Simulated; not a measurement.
# Ge: energy over two strains, part 3 of 3

Aim: map the energy of Ge (Ia-3, No. 206; 8 atoms in the cell) over two coordinates, and find its wells, ridges and stiffness.

DFT PBE, scalar-relativistic, plane waves, PAW.

**15. The run at (−5.3 %, −2.7 %)**

File input.yaml:

```yaml
crystal:
  lattice:
    - [-3.6236744942, 3.4824900791, 3.5765541956]
    - [3.435546261, -3.5767306761, 3.4826665596]
    - [3.6236744942, 3.5767306761, -3.6707947927]
  atoms:
    - { symbol: Ge, position: [0.5, 0.0, 0.7973159225] }
    - { symbol: Ge, position: [0.7973159225, 0.5, 0.0] }
    - { symbol: Ge, position: [0.0, 0.7973159225, 0.5] }
    - { symbol: Ge, position: [0.7026840775, 0.7026840775, 0.7026840775] }
    - { symbol: Ge, position: [0.5, 0.0, 0.2026840775] }
    - { symbol: Ge, position: [0.2026840775, 0.5, 0.0] }
    - { symbol: Ge, position: [0.0, 0.2026840775, 0.5] }
    - { symbol: Ge, position: [0.2973159225, 0.2973159225, 0.2973159225] }
basis:
  ecutwfc: 420
kpoints:
  mp_grid: { grid: [8, 8, 8] }
hamiltonian:
  xc: pbe
  pseudopotentials: { kind: paw, paw: { folder: soft_1 } }
scf:
  occupations: { method: gaussian, width: 0.15 }
output:
  forces: true
  stress: true
  eigenvalues: true
  write_density: true
  write_potential: true
  elf: true
  volumetric_format: npy
```

Run with:

```
$ dft run input.yaml --threads 4 --pin off --max-ram 8192MiB --backend cpu --events-out ev --progress --plain --runs-dir out
```

Standard output:

```text
[... 32 lines left out ...]
SCF 1 converged in 10 iterations: F = -34358.692336 eV  dr2 = 3.64e-8
SCF converged after 10 iterations
Free energy (F): -34358.692336 eV
Harris-Foulkes:  -34358.692336 eV  (|F-HF|=1.01e-8)
Internal energy: -34358.676716 eV  (E = F + TS)
E sigma→0 (E₀):  -34358.684526 eV
Entropy (-TS):   -0.015620 eV (-1.953 meV/atom)
Fermi energy:    8.788684 eV
--- Per-component energies (eV) ---
  E_band       = -1155.256930
  E_kinetic    = 736.581075
  E_local      = -17256.914525  (includes V_loc(G=0)·N_el)
  E_nonlocal   = 1733.644421
  E_hartree    = 8232.933568
  E_xc         = -571.616858
  E_vxc        = -518.358383  (∫ρ·V_xc dr)
  E_paw        = -16097.803352  (= ΣΔE_a)
  E_vpaw       = -2316.078919  (= ΣTr[D̂ρ^β])
  E_aug_tail   = 0.000112  (compensation charges beyond the density's cutoff)
  E_ewald      = -11135.501157
  E_smearing   = -0.015620  (= −TS)
  E_closure    = -0.000000  (closes the sum)
  Σ components = -34358.692336   (vs F -34358.692336, Δ=0.00e0)
--- Forces (eV/Å), atoms counted from 1 ---
  atom   1  Ge     0.08361151     0.26473405    -0.35480372
  atom   2  Ge     0.02183041    -0.01712152     0.29630690
  atom   3  Ge    -0.04717930    -0.02549980    -0.24297683
  atom   4  Ge     0.22364043     0.32744645     0.35372484
  atom   5  Ge    -0.08361151    -0.26473405     0.35480372
  atom   6  Ge    -0.02183041     0.01712152    -0.29630690
  atom   7  Ge     0.04717930     0.02549980     0.24297683
  atom   8  Ge    -0.22364043    -0.32744645    -0.35372484
  max |Σ_I F_I| component: 5.55e-17 eV/Å
--- Stress (GPa, compression-positive) ---
        0.292895       0.042982       3.221015
        0.042982       0.134471       1.596907
        3.221015       1.596907       0.445770
  P = ⅓ Tr σ = 0.2910 GPa (2.910 kbar)
--- Band table (eV; the first three rows and the last of 260) ---
  k-point 0: bands = ["-15.9967", "-15.9683", "-15.9546", "-15.9490", "-15.9479", "-15.9455", "-15.9440", "-15.9400", "-15.9124", "-15.9109", "-15.9036", "-15.8649", "-15.8627", "-15.8471", "-15.8364", "-15.8265", "-15.8257", "-15.8149", "-15.8135", "-15.8069", "-15.7844", "-15.7840", "-15.7804", "-15.7765", "-15.7718", "-15.7637", "-15.7534", "-15.7478", "-15.7425", "-15.7384", "-15.7269", "-15.7229", "-15.7219", "-15.7186", "-15.7057", "-15.7011", "-15.6875", "-15.6522", "-15.6486", "-15.6451", "-3.7470", "-0.3461", "-0.0101", "0.2315", "0.4721", "2.0405", "2.0529", "2.0894", "4.5442", "4.5501", "5.4151", "5.4441", "5.4791", "7.5932", "7.6132", "8.0828", "10.2908", "10.3270", "10.3995", "12.1589", "12.4873", "12.8263", "13.0630", "13.4198", "13.7769", "15.2155", "15.3220", "15.5063"]
  k-point 1: bands = ["-15.9959", "-15.9688", "-15.9558", "-15.9484", "-15.9465", "-15.9445", "-15.9412", "-15.9382", "-15.9118", "-15.9083", "-15.9005", "-15.8691", "-15.8638", "-15.8548", "-15.8370", "-15.8306", "-15.8198", "-15.8165", "-15.8140", "-15.8090", "-15.7880", "-15.7866", "-15.7836", "-15.7778", "-15.7688", "-15.7570", "-15.7526", "-15.7511", "-15.7437", "-15.7378", "-15.7253", "-15.7242", "-15.7180", "-15.7165", "-15.7050", "-15.6992", "-15.6870", "-15.6534", "-15.6489", "-15.6459", "-3.6625", "-0.5360", "-0.0894", "0.0164", "0.4642", "1.9745", "2.2284", "2.3289", "4.4320", "4.6782", "5.6527", "5.7484", "5.8600", "7.1872", "7.3705", "7.9319", "10.2333", "10.6949", "10.8475", "11.7295", "11.8854", "12.1815", "13.1764", "13.7619", "13.7965", "14.5988", "14.7599", "14.9672"]
  k-point 2: bands = ["-15.9937", "-15.9696", "-15.9581", "-15.9470", "-15.9442", "-15.9403", "-15.9360", "-15.9315", "-15.9122", "-15.9033", "-15.8919", "-15.8776", "-15.8669", "-15.8641", "-15.8466", "-15.8341", "-15.8291", "-15.8172", "-15.8128", "-15.8053", "-15.7935", "-15.7928", "-15.7854", "-15.7755", "-15.7624", "-15.7609", "-15.7602", "-15.7489", "-15.7403", "-15.7323", "-15.7302", "-15.7217", "-15.7132", "-15.7091", "-15.7012", "-15.6963", "-15.6851", "-15.6569", "-15.6498", "-15.6477", "-3.4107", "-1.0350", "-0.4968", "-0.2041", "0.6379", "1.7234", "2.5750", "2.9120", "4.3681", "5.0964", "5.9584", "6.4008", "6.5476", "6.7973", "6.8694", "7.9659", "9.5581", "10.1930", "11.2042", "11.5426", "11.7626", "12.0615", "12.7261", "12.7782", "13.8905", "14.2168", "14.2888", "15.0708"]
  k-point 259: bands = ["-15.9949", "-15.9713", "-15.9591", "-15.9286", "-15.9272", "-15.9241", "-15.9210", "-15.9201", "-15.9105", "-15.8862", "-15.8828", "-15.8731", "-15.8714", "-15.8699", "-15.8649", "-15.8518", "-15.8397", "-15.8387", "-15.8237", "-15.8214", "-15.8115", "-15.8016", "-15.7910", "-15.7892", "-15.7836", "-15.7718", "-15.7567", "-15.7525", "-15.7514", "-15.7257", "-15.7148", "-15.7040", "-15.7021", "-15.6906", "-15.6793", "-15.6744", "-15.6741", "-15.6710", "-15.6634", "-15.6556", "-1.7358", "-1.7257", "-1.7174", "-0.3071", "-0.1657", "-0.0463", "2.9025", "5.3334", "5.4793", "5.6463", "6.4534", "6.5666", "6.6881", "7.0689", "9.1732", "9.2211", "9.2837", "10.0554", "11.1697", "11.3012", "11.5265", "11.7731", "12.0432", "12.0691", "12.1707", "12.6784", "12.8352", "12.8962"]
```

Wall time 2.1 min (4 threads of Arm Neoverse N1, shared host); peak memory 2 GiB.

Density in a lattice plane of the grid's cell (edges 6.17 and 6.28 Å, at 0.000 of the third edge), which holds Ge.

Ten even steps from '0' (0.04 e/Å³) to '9' (40.72 e/Å³):
```
000000000000000000000000
000000000000000000000000
000000000001431000000000
000000000015951000000000
000000000014410000000000
000000000000000000000000
000000000000000000000000
000000000000000000000000
000000000000000000000000
000000000000000000000000
000000000000000000000000
000000000000000000000000
000000000000000000000000
000000000000000000000000
000000000001441000000000
000000000015951000000000
000000000013410000000000
000000000000000000000000
000000000000000000000000
000000000000000000000000
```
Columns run along the first of these edges and rows up along the second, over one cell in 24 and 20 even steps from the bottom left corner. Atoms in the plane (fractional): Ge at (0.50, 0.80), Ge at (0.50, 0.20).

ELF in the same plane.

Values, 12 rows by 12 columns:
```
0.16 0.09 0.05 0.11 0.39 0.55 0.43 0.40 0.46 0.46 0.38 0.28
0.17 0.11 0.11 0.24 0.44 0.33 0.30 0.22 0.51 0.56 0.42 0.29
0.21 0.28 0.35 0.52 0.51 0.22 0.15 0.37 0.56 0.42 0.24 0.18
0.42 0.44 0.45 0.60 0.57 0.45 0.46 0.50 0.36 0.13 0.09 0.21
0.64 0.55 0.47 0.48 0.50 0.48 0.41 0.22 0.07 0.05 0.17 0.49
0.77 0.64 0.41 0.20 0.14 0.12 0.10 0.12 0.14 0.20 0.41 0.64
0.64 0.49 0.17 0.05 0.07 0.22 0.41 0.48 0.50 0.48 0.47 0.55
0.42 0.21 0.09 0.13 0.36 0.50 0.46 0.45 0.57 0.60 0.45 0.44
0.21 0.18 0.24 0.42 0.56 0.37 0.15 0.22 0.51 0.52 0.35 0.28
0.17 0.29 0.42 0.56 0.51 0.22 0.30 0.33 0.44 0.24 0.11 0.11
0.16 0.28 0.38 0.46 0.46 0.40 0.43 0.55 0.39 0.11 0.05 0.09
0.15 0.16 0.16 0.22 0.43 0.65 0.77 0.65 0.43 0.22 0.16 0.16
```
Columns run along the first of these edges and rows up along the second, over one cell in 12 and 12 even steps from the bottom left corner. Atoms in the plane (fractional): Ge at (0.50, 0.80), Ge at (0.50, 0.20).

Both are smooth fields of the valence electrons: close to the nuclei they are not physical.

The highest ELF values outside the cores: 0.77 on the Ge–Ge line, 1.2 Å from Ge; 0.50 in the shell around Ge, 0.9 Å from Ge.

That is 14.8 meV/atom from the zero.

**16. The run at (−8.0 %, −5.3 %)**

Edit input.yaml of step 15 so:

```diff
@@ -2,5 +2,5 @@
   lattice:
-    - [-3.6236744942, 3.4824900791, 3.5765541956]
-    - [3.435546261, -3.5767306761, 3.4826665596]
-    - [3.6236744942, 3.5767306761, -3.6707947927]
+    - [-3.6707947927, 3.435546261, 3.5767306761]
+    - [3.3884259625, -3.6236744942, 3.4824900791]
+    - [3.6707947927, 3.6236744942, -3.7648589093]
   atoms:
```

Run with:

```
$ dft run input.yaml --threads 4 --pin off --max-ram 8192MiB --backend cpu --events-out ev --progress --plain --runs-dir out
```

Standard output (excerpt; [...] marks lines left out):

```text
[...]
SCF converged after 10 iterations
Free energy (F): -34358.504506 eV
[...]
E sigma→0 (E₀):  -34358.495458 eV
Entropy (-TS):   -0.018094 eV (-2.262 meV/atom)
Fermi energy:    8.770157 eV
[...]
--- Forces (eV/Å), atoms counted from 1 ---
  atom   1  Ge     0.09478844     0.46200916    -0.53053260
  atom   2  Ge     0.09133751    -0.08089725     0.43841365
  atom   3  Ge    -0.05070123    -0.14464726    -0.33940211
[...]
  atom   5  Ge    -0.09478844    -0.46200916     0.53053260
  atom   6  Ge    -0.09133751     0.08089725    -0.43841365
  atom   7  Ge     0.05070123     0.14464726     0.33940211
  atom   8  Ge    -0.45191677    -0.61131035    -0.58934533
[...]
--- Stress (GPa, compression-positive) ---
        0.670928       0.126208       4.781574
        0.126208       0.459041       3.147100
        4.781574       3.147100       1.135071
  P = ⅓ Tr σ = 0.7550 GPa (7.550 kbar)
--- Band table (eV; the first three rows and the last of 260) ---
[...]
```

It took 2.2 min on 4 threads of Arm Neoverse N1, shared host; peak memory 2 GiB.

Density in a lattice plane of the grid's cell (edges 6.17 and 6.39 Å, at 0.000 of the third edge), which holds Ge.

Ten even steps from ' ' (0.04 e/Å³) to '@' (40.59 e/Å³):
```
                                                
                                                
                      ..==--..                  
                    ..++@@**..                  
                    ..====..                    
                                                
                                                
                                                
                                                
                                                
                                                
                                                
                                                
                                                
                      ..====..                  
                    ..**@@++..                  
                    ..--==..                    
                                                
                                                
                                                
```
Columns run along the first of these edges and rows up along the second, over one cell in 24 and 20 even steps from the bottom left corner. Atoms in the plane (fractional): Ge at (0.50, 0.80), Ge at (0.50, 0.20).

ELF in the same plane.

Values, 12 rows by 12 columns:
```
0.19 0.09 0.05 0.11 0.39 0.55 0.43 0.40 0.46 0.47 0.39 0.31
0.18 0.11 0.11 0.24 0.44 0.33 0.29 0.22 0.51 0.56 0.42 0.30
0.21 0.29 0.36 0.53 0.51 0.21 0.15 0.38 0.55 0.41 0.24 0.18
0.42 0.44 0.45 0.60 0.57 0.45 0.46 0.49 0.34 0.12 0.09 0.21
0.64 0.54 0.47 0.48 0.50 0.47 0.40 0.21 0.07 0.05 0.16 0.48
0.77 0.64 0.41 0.20 0.13 0.11 0.08 0.11 0.13 0.20 0.41 0.64
0.64 0.48 0.16 0.05 0.07 0.21 0.40 0.47 0.50 0.48 0.47 0.54
0.42 0.21 0.09 0.12 0.34 0.49 0.46 0.45 0.57 0.60 0.45 0.44
0.21 0.18 0.24 0.41 0.55 0.38 0.15 0.21 0.51 0.53 0.36 0.29
0.18 0.30 0.42 0.56 0.51 0.22 0.29 0.33 0.44 0.24 0.11 0.11
0.19 0.31 0.39 0.47 0.46 0.40 0.43 0.55 0.39 0.11 0.05 0.09
0.18 0.18 0.17 0.22 0.43 0.65 0.77 0.65 0.43 0.22 0.17 0.18
```
Columns run along the first of these edges and rows up along the second, over one cell in 12 and 12 even steps from the bottom left corner. Atoms in the plane (fractional): Ge at (0.50, 0.80), Ge at (0.50, 0.20).

Both are smooth fields of the valence electrons: close to the nuclei they are not physical.

Outside the cores ELF peaks at 0.77 on the Ge–Ge line, 1.2 Å from Ge.

Energy on the map's scale: 38.2 meV/atom.

**17. Point (−2.7 %, 0.0 %)**

Edit input.yaml of step 16 so:

```diff
@@ -2,5 +2,5 @@
   lattice:
-    - [-3.6707947927, 3.435546261, 3.5767306761]
-    - [3.3884259625, -3.6236744942, 3.4824900791]
-    - [3.6707947927, 3.6236744942, -3.7648589093]
+    - [-3.5767306761, 3.5296103776, 3.5767306761]
+    - [3.4824900791, -3.5296103776, 3.4824900791]
+    - [3.5767306761, 3.5296103776, -3.5767306761]
   atoms:
@@ -27,5 +27 @@
   eigenvalues: true
-  write_density: true
-  write_potential: true
-  elf: true
-  volumetric_format: npy
```

Run with:

```
$ dft run input.yaml --threads 4 --pin off --max-ram 8192MiB --backend cpu --events-out ev --progress --plain --runs-dir out
```

Standard output (excerpt; [...] marks lines left out):

```text
Warning: RAYON_NUM_THREADS=4 ignored (pool sized by the plan → 4); use --threads N
[...]
Pseudopotentials: kind: paw
Pseudopotential: Ge, paw, valence charge 14, recommended cutoff 420 eV (normal), <dir>
Functional definition: PBE
[...]
Crystal: 8 atoms, lattice volume = 175.858 Å³
Basis set: ecut = 420 eV, 3443 PW (Γ), exchange–correlation on 90×90×90 points (8 copies of the dense FFT grid, shifted against one another)
[...]
  atom   5  Ge    -0.02952195    -0.06289948     0.16185013
  atom   6  Ge     0.02952195    -0.06289948    -0.16185013
  atom   7  Ge     0.05362678    -0.07301416     0.14913206
  atom   8  Ge    -0.05362678    -0.07301416    -0.14913206
[...]
--- Stress (GPa, compression-positive) ---
        0.072809      -0.000000       1.618538
       -0.000000       0.011633       0.000000
        1.618538       0.000000       0.094054
  P = ⅓ Tr σ = 0.0595 GPa (0.595 kbar)
--- Band table (eV; the first three rows and the last of 150) ---
[...]
```

It took 53 s on 4 threads of Arm Neoverse N1, shared host; peak memory 1.4 GiB.

That is 3.0 meV/atom from the zero.

**18. Point (−5.3 %, −5.3 %)**

Edit input.yaml of step 17 so:

```diff
@@ -2,5 +2,5 @@
   lattice:
-    - [-3.5767306761, 3.5296103776, 3.5767306761]
-    - [3.4824900791, -3.5296103776, 3.4824900791]
-    - [3.5767306761, 3.5296103776, -3.5767306761]
+    - [-3.6236744942, 3.435546261, 3.5296103776]
+    - [3.435546261, -3.6236744942, 3.5296103776]
+    - [3.6236744942, 3.6236744942, -3.7177386107]
   atoms:
```

Run with:

```
$ dft run input.yaml --threads 4 --pin off --max-ram 8192MiB --backend cpu --events-out ev --progress --plain --runs-dir out
```

Standard output (excerpt; [...] marks lines left out):

```text
[...]
SCF converged after 10 iterations
Free energy (F): -34358.622144 eV
[...]
E sigma→0 (E₀):  -34358.613830 eV
Entropy (-TS):   -0.016627 eV (-2.078 meV/atom)
Fermi energy:    8.780152 eV
[...]
--- Forces (eV/Å), atoms counted from 1 ---
  atom   1  Ge     0.12393586     0.42657761    -0.34858111
  atom   2  Ge     0.08814481    -0.13887539     0.23319728
  atom   3  Ge     0.02495321    -0.21918612    -0.22392959
[...]
  atom   5  Ge    -0.12393586    -0.42657761     0.34858111
  atom   6  Ge    -0.08814481     0.13887539    -0.23319728
  atom   7  Ge    -0.02495321     0.21918612     0.22392959
  atom   8  Ge    -0.32962352    -0.48745938    -0.44409755
[...]
--- Stress (GPa, compression-positive) ---
        0.323203       0.085122       3.192507
        0.085122       0.405184       3.191771
        3.192507       3.191771       0.663548
  P = ⅓ Tr σ = 0.4640 GPa (4.640 kbar)
--- Band table (eV; the first three rows and the last of 260) ---
[...]
```

It took 96 s on 4 threads of Arm Neoverse N1, shared host; peak memory 2 GiB.

On the map this point reads 23.5 meV/atom.

**19. Variant: ecutwfc 25.7 Ry, mp_grid.grid [6, 6, 6], xc revpbe**

Edit input.yaml of step 18 so:

```diff
@@ -15,7 +15,7 @@
 basis:
-  ecutwfc: 420
+  ecutwfc: "25.7 Ry"
 kpoints:
-  mp_grid: { grid: [8, 8, 8] }
+  mp_grid: { grid: [6, 6, 6] }
 hamiltonian:
-  xc: pbe
+  xc: revpbe
   pseudopotentials: { kind: paw, paw: { folder: soft_1 } }
@@ -25,3 +25,3 @@
   forces: true
+  eigenvalues: true
   stress: true
-  eigenvalues: true
```

Run with:

```
$ dft run input.yaml --threads 4 --pin off --max-ram 8192MiB --backend cpu --events-out ev --progress --plain --runs-dir out
```

Standard output (excerpt; [...] marks lines left out):

```text
Warning: basis.ecutwfc = 349.6663132609458 eV is below the records' recommended 420 eV, and the density's cutoff is lower with it unless basis.ecutrho_ratio is high enough to keep the records' density cutoff: compare with a run at a higher cutoff
Warning: RAYON_NUM_THREADS=4 ignored (pool sized by the plan → 4); use --threads N
[...]
Pseudopotentials: kind: paw
Pseudopotential: Ge, paw, valence charge 14, recommended cutoff 420 eV (normal), <dir>
Functional definition: revPBE
[...]
Crystal: 8 atoms, lattice volume = 175.640 Å³
[...]
  atom   2  Ge     0.10903982    -0.16871053     0.22087710
  atom   3  Ge     0.01175101    -0.19924789    -0.25262290
  atom   4  Ge     0.34627203     0.52193774     0.46934213
  atom   5  Ge    -0.11253565    -0.41516044     0.33770537
  atom   6  Ge    -0.10903982     0.16871053    -0.22087710
  atom   7  Ge    -0.01175101     0.19924789     0.25262290
  atom   8  Ge    -0.34627203    -0.52193774    -0.46934213
[...]
--- Stress (GPa, compression-positive) ---
        1.637021       0.095315       3.257553
        0.095315       1.763508       3.258089
        3.257554       3.258089       2.006206
  P = ⅓ Tr σ = 1.8022 GPa (18.022 kbar)
--- Band table (eV; the first three rows and the last of 112) ---
[...]
```

Wall time 36 s (4 threads of Arm Neoverse N1, shared host); peak memory 0.99 GiB.

| run | ending | energy change | pressure (GPa) | gap (eV) | force (eV/Å) | cycles | time |
| --- | --- | --- | --- | --- | --- | --- | --- |
| step 18 | converged | - | 0.5 | 0.00 | 0.74 | 10 | 96 s |
| variant | converged | not comparable | 1.8 | 0.00 | 0.78 | 10 | 36 s |

After a change of functional the difference of the totals has no physical meaning; the pressure goes from 0.5 to 1.8 GPa and the largest force goes from 0.74 to 0.78 eV/Å. The cutoff and k-point mesh changed too. The cutoff is under what these potentials recommend, as the log warns, so basis error is mixed in. Cost: 36 s against 96 s.

**20. All points together**

13 points were computed, 36 more follow by symmetry. Energies in meV/atom, from the relaxed crystal:

```csv
"engineering shear strain yz (%) ↓, engineering shear strain xz (%) →",−8.0,−5.3,−2.7,0.0,2.7,5.3,8.0
8.0,52.8,38.2,29.6,26.7,29.6,38.2,52.8
5.3,38.2,23.5,14.8,11.8,14.8,23.5,38.2
2.7,29.6,14.8,5.9,3.0,5.9,14.8,29.6
0.0,26.7,11.8,3.0,0.0,3.0,11.8,26.7
−2.7,29.6,14.8,5.9,3.0,5.9,14.8,29.6
−5.3,38.2,23.5,14.8,11.8,14.8,23.5,38.2
−8.0,52.8,38.2,29.6,26.7,29.6,38.2,52.8
```

On the same grid, largest force on an atom (eV/Å):

```tsv
engineering shear strain yz (%) ↓, engineering shear strain xz (%) →	−8.0	−5.3	−2.7	0.0	2.7	5.3	8.0
8.0	1.21	0.96	0.74	0.56	0.74	0.96	1.21
5.3	0.96	0.74	0.53	0.36	0.53	0.74	0.96
2.7	0.74	0.53	0.34	0.18	0.34	0.53	0.74
0.0	0.56	0.36	0.18	0.00	0.18	0.36	0.56
−2.7	0.74	0.53	0.34	0.18	0.34	0.53	0.74
−5.3	0.96	0.74	0.53	0.36	0.53	0.74	0.96
−8.0	1.21	0.96	0.74	0.56	0.74	0.96	1.21
```

**21. What came out**

The summary covers parts 1 to 3. Changes of volume or cell count from the first structure of part 1.

| quantity | value |
| --- | --- |
| relaxed cell (conventional) | a = 7.059 Å, b = 7.059 Å, c = 7.059 Å, α = 90.00°, β = 90.00°, γ = 90.00° |
| space group (0.01 Å) | Ia-3 (No. 206) |
| volume | 21.99 Å³/atom |
| lowest point | (0.0 %, 0.0 %), 0.0 meV/atom |
| highest computed point | (−8.0 %, −8.0 %), 52.8 meV/atom above the lowest |
| largest force on an atom (eV/Å) | 0.00 at (0.0 %, 0.0 %) to 1.21 at (−8.0 %, −8.0 %); 0.00 at the lowest point |
| time for all points | 19 min on 4 threads, shared host |
| step 4, run with ecutwfc 200 eV, pseudopotentials.kind nc, folder left out (against step 3) | converged; the pressure goes from 0.0 to -64.8 GPa; the largest force goes from 0.00 to 0.45 eV/Å |
| step 8, run with ecutwfc 18.4 Ry, accuracy high (against step 7) | +522.2 meV/atom; the largest force goes from 0.34 to 0.42 eV/Å |
| step 10, run with mp_grid.grid [8, 7, 9] (against step 9) | converged, 10 SCF cycles |
| step 14, run with symmetry.detect false, xc_grid 4, ecutwfc left out (against step 13) | 0.0 meV/atom |

In words: The relaxed volume is 4.0 % larger than at the start. The lowest computed point is at (0.0 %, 0.0 %), which is the relaxed crystal itself. The grid shows no other well, apart from its symmetry copies. The highest computed point, (−8.0 %, −8.0 %), lies 52.8 meV/atom above the lowest. Round the minimum the two coordinates are nearly uncoupled. 
